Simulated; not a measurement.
# Si2Ge2H10: one molecule under many settings, part 2 of 2

Gaussian basis; the settings change from run to run. The steps go on from the part before.

### 8 r2SCAN0/6-31G

Set apart from the defaults: multiplicity 3, a point charge of 1.00 e beside it.

File in.yaml:

```yaml
crystal:
  periodic: [false, false, false]
  atoms:
    - {symbol: Si, position_ang: [-2.032752, 0.523151, 1.180302]}
    - {symbol: Ge, position_ang: [-0.363409, -1.170255, 1.098657]}
    - {symbol: Si, position_ang: [1.618433, -0.321373, 0.090280]}
    - {symbol: Ge, position_ang: [1.109155, 0.591200, -2.046756]}
    - {symbol: H, position_ang: [-1.514054, 1.705314, 1.918134]}
    - {symbol: H, position_ang: [-2.381370, 0.941335, -0.203423]}
    - {symbol: H, position_ang: [-3.261081, 0.032382, 1.859181]}
    - {symbol: H, position_ang: [-0.064047, -1.687968, 2.518595]}
    - {symbol: H, position_ang: [-0.882735, -2.358419, 0.266256]}
    - {symbol: H, position_ang: [2.186242, 0.748624, 0.956257]}
    - {symbol: H, position_ang: [2.637257, -1.398074, -0.050235]}
    - {symbol: H, position_ang: [0.131936, 1.769480, -1.893363]}
    - {symbol: H, position_ang: [2.374582, 1.097684, -2.759264]}
    - {symbol: H, position_ang: [0.441834, -0.473080, -2.934632]}
basis:
  gaussian: {orbitals: 6-31G, point_charges: [{charge: 1.00, position_ang: [6.583, 0.992, -0.796]}]}
magnetization: {spin_polarized: true, initial_magnetization: 2}
hamiltonian: {xc: {name: r2SCAN0}}
output: {forces: true}
```

Launch:

```bash
$ dft run in.yaml --threads 4 --pin off --events-out ev --progress --plain --max-ram 11315MiB
```

The program printed, cut to the lines that bear on the results:

```text
Functional definition: r2SCAN0
  name "r2SCAN0"
  cite "Bursch, Neugebauer, Ehlert & Grimme, J. Chem. Phys. 156, 134105 (2022) doi:10.1063/5.0086040"
  cite "Furness, Kaplan, Ning, Perdew & Sun, J. Phys. Chem. Lett. 11, 8208 (2020) doi:10.1021/acs.jpclett.0c02405"
  cite "Furness, Kaplan, Ning, Perdew & Sun, J. Phys. Chem. Lett. 11, 9248 (2020) doi:10.1021/acs.jpclett.0c03077"
  parent r2scan
[...]
1100 factors; integrals over basis functions are off by at most 4.5e-4 eV
[...]
mean field -128923.33563937 eV, -4737.8451973714 hartree, gradient 2.3e-5 eV, S^2 2.007492; 4 other end points of the search recorded, 0 dependent functions left out
[...]
reference -128923.33565696 eV, -4737.8451980178 hartree; 52, 50 occupied and 52, 54 virtual orbitals, 1100 factors
Total energy: -128923.33565696 eV, -4737.8451980178 hartree
[...]
Atom 4 at    -1.514054     1.705314     1.918134 Å, force     0.154886     0.074857     0.078959 eV/Å
Atom 5 at    -2.381370     0.941335    -0.203423 Å, force     0.051638    -0.023585    -0.172772 eV/Å
Atom 6 at    -3.261081     0.032382     1.859181 Å, force    -0.203254    -0.138367     0.140662 eV/Å
Atom 7 at    -0.064047    -1.687968     2.518595 Å, force     0.056688    -0.184566     0.065908 eV/Å
Atom 8 at    -0.882735    -2.358419     0.266256 Å, force     0.158035     0.039387    -0.003597 eV/Å
Atom 9 at     2.186242     0.748624     0.956257 Å, force    -0.163521    -0.043304     0.355599 eV/Å
Atom 10 at     2.637257    -1.398074    -0.050235 Å, force     0.095512    -0.348735     0.227943 eV/Å
Atom 11 at     0.131936     1.769480    -1.893363 Å, force     0.141364    -0.093312     0.088444 eV/Å
Atom 12 at     2.374582     1.097684    -2.759264 Å, force     0.040771     0.063103    -0.207577 eV/Å
Atom 13 at     0.441834    -0.473080    -2.934632 Å, force     0.105668     0.017116     0.105996 eV/Å
Dipole moment:    -0.719359    -0.009250     0.096154 e Å
```

Run time: 16 s. Hardware: 4 threads of Arm Neoverse V1, shared host; peak memory 0.52 GiB.

Largest force 5.396 eV/Å, dipole 3.49 D, ⟨S²⟩ 2.007.

### 9 r2SCANh/def2-TZVPP

This run has D4 dispersion.

in.yaml, as its differences from that of step 8:

```diff
@@ -18,5 +18,4 @@
 basis:
-  gaussian: {orbitals: 6-31G, point_charges: [{charge: 1.00, position_ang: [6.583, 0.992, -0.796]}]}
-magnetization: {spin_polarized: true, initial_magnetization: 2}
-hamiltonian: {xc: {name: r2SCAN0}}
+  gaussian: {orbitals: def2-TZVPP}
+hamiltonian: {xc: {name: r2SCANh}, dispersion: d4}
 output: {forces: true}
```

Launched as before.

The program printed, cut to the lines that bear on the results:

```text
Functional definition: r2SCANh
  name "r2SCANh"
  cite "Bursch, Neugebauer, Ehlert & Grimme, J. Chem. Phys. 156, 134105 (2022) doi:10.1063/5.0086040"
  cite "Furness, Kaplan, Ning, Perdew & Sun, J. Phys. Chem. Lett. 11, 8208 (2020) doi:10.1021/acs.jpclett.0c02405"
  cite "Furness, Kaplan, Ning, Perdew & Sun, J. Phys. Chem. Lett. 11, 9248 (2020) doi:10.1021/acs.jpclett.0c03077"
  parent r2scan
[...]
1920 factors; their error is unknown
[...]
mean field -128952.83314404 eV, -4738.9292106740 hartree, gradient 4.3e-5 eV, S^2 0.000000; 0 other end points of the search recorded, 0 dependent functions left out
[...]
reference -128952.83315993 eV, -4738.9292112578 hartree; 51, 51 occupied and 269, 269 virtual orbitals, 1920 factors
Total energy: -128952.93376224 eV, -4738.9329083246 hartree
Atom 0 at    -2.032752     0.523151     1.180302 Å, force    -0.014465    -0.000705     0.004856 eV/Å
[...]
Atom 4 at    -1.514054     1.705314     1.918134 Å, force    -0.026073    -0.052603    -0.035076 eV/Å
Atom 5 at    -2.381370     0.941335    -0.203423 Å, force     0.011339    -0.019053     0.068838 eV/Å
Atom 6 at    -3.261081     0.032382     1.859181 Å, force     0.055181     0.028343    -0.032300 eV/Å
Atom 7 at    -0.064047    -1.687968     2.518595 Å, force    -0.020146     0.025549    -0.087605 eV/Å
Atom 8 at    -0.882735    -2.358419     0.266256 Å, force     0.032523     0.068922     0.057160 eV/Å
Atom 9 at     2.186242     0.748624     0.956257 Å, force    -0.020752    -0.045732    -0.035803 eV/Å
Atom 10 at     2.637257    -1.398074    -0.050235 Å, force    -0.037730     0.048067     0.006568 eV/Å
Atom 11 at     0.131936     1.769480    -1.893363 Å, force     0.071047    -0.079200    -0.020776 eV/Å
Atom 12 at     2.374582     1.097684    -2.759264 Å, force    -0.090364    -0.032565     0.042763 eV/Å
Atom 13 at     0.441834    -0.473080    -2.934632 Å, force     0.045639     0.079452     0.055429 eV/Å
Dipole moment:     0.009316    -0.005402     0.024016 e Å
```

Wall time 15 s (4 threads of Arm Neoverse V1, shared host); peak memory 1.4 GiB.

Largest force 0.108 eV/Å, dipole 0.13 D.

### 10 PBE0-DH/cc-pVTZ

in.yaml, as its differences from that of step 9:

```diff
@@ -18,4 +18,3 @@
 basis:
-  gaussian: {orbitals: def2-TZVPP}
-hamiltonian: {xc: {name: r2SCANh}, dispersion: d4}
-output: {forces: true}
+  gaussian: {orbitals: cc-pVTZ}
+hamiltonian: {xc: {name: PBE0-DH}}
```

The command is unchanged.

The program printed, cut to the lines that bear on the results:

```text
Functional definition: PBE0-DH
  name "PBE0-DH"
  cite "Brémond & Adamo, J. Chem. Phys. 135, 024106 (2011) doi:10.1063/1.3604569"
  cite "Perdew, Burke & Ernzerhof, Phys. Rev. Lett. 77, 3865 (1996) doi:10.1103/PhysRevLett.77.3865"
[...]
1720 factors; integrals over basis functions are off by at most 1.1e-3 eV
[...]
mean field -128926.70454992 eV, -4737.9690025506 hartree, gradient 3.7e-6 eV, S^2 0.000000; 0 other end points of the search recorded, 0 dependent functions left out
28 core orbitals not correlated: weight in the atoms' cores, before any rotation towards them, 1.000 or more for the frozen orbitals, at most 0.000 for the correlated occupied ones
reference -128926.70457922 eV, -4737.9690036274 hartree; 23, 23 occupied and 243, 243 virtual orbitals, 1720 factors
second order -23.04849491 eV of doubles, -0.00000000 eV of singles
Total energy: -128929.58564109 eV, -4738.0748806981 hartree
```

Run time: 12 s. Hardware: 4 threads of Arm Neoverse V1, shared host; peak memory 1 GiB.

### 11 All runs side by side

| level | charge | multiplicity | geometry | functions | energy (eV) | time |
| --- | --- | --- | --- | --- | --- | --- |
| LC-wPBE/cc-pVDZ | 0 | 3 | shaken | 140 | -128926.975 | 17 s |
| SPW92/def2-SVP | 0 | 1 | shaken | 150 | -128678.937 | 1.1 s |
| r2SCAN0/def2-SVP | -1 | 2 | relaxed | 150 | -128931.091 | 2.1 min |
| B3LYP5/def2-SVP | -1 | 2 | shaken | 150 | -128926.836 | 34 s |
| r2SCAN50/def2-SVP | -1 | 2 | scaled | 150 | -129891.502 | 57 s |
| BHLYP/aug-pcseg-2 | 0 | 1 | relaxed | 448 | -128956.069 | 26 s |
| r2SCAN0/6-31G | 0 | 3 | relaxed, point charge | 104 | -128923.336 | 16 s |
| r2SCANh/def2-TZVPP | 0 | 1 | relaxed | 320 | -128952.934 | 15 s |
| PBE0-DH/cc-pVTZ | 0 | 1 | relaxed | 294 | -128929.586 | 12 s |

### 12 Outcome

The summary covers parts 1 to 2.

| quantity | value |
| --- | --- |
| runs | 9 |
| quickest | SPW92/def2-SVP, 1.1 s |
| slowest | r2SCAN0/def2-SVP, 2.1 min |
| spread of total energies, same state and geometry | 26.5 eV |
| dipole, same state and geometry | 0.13 to 0.16 D |

**Reading.** Run time spans a factor of 121, from SPW92/def2-SVP to r2SCAN0/def2-SVP. The jobs differ in tasks and options as well as level. The totals spread over 26 eV; they can't be compared across methods or bases. At the PBE0-D4/def2-TZVP geometry and in the same state, the sound runs without point charges leave forces up to 0.38 eV/Å (BHLYP/aug-pcseg-2), against 36.3 eV/Å where the atoms were moved.
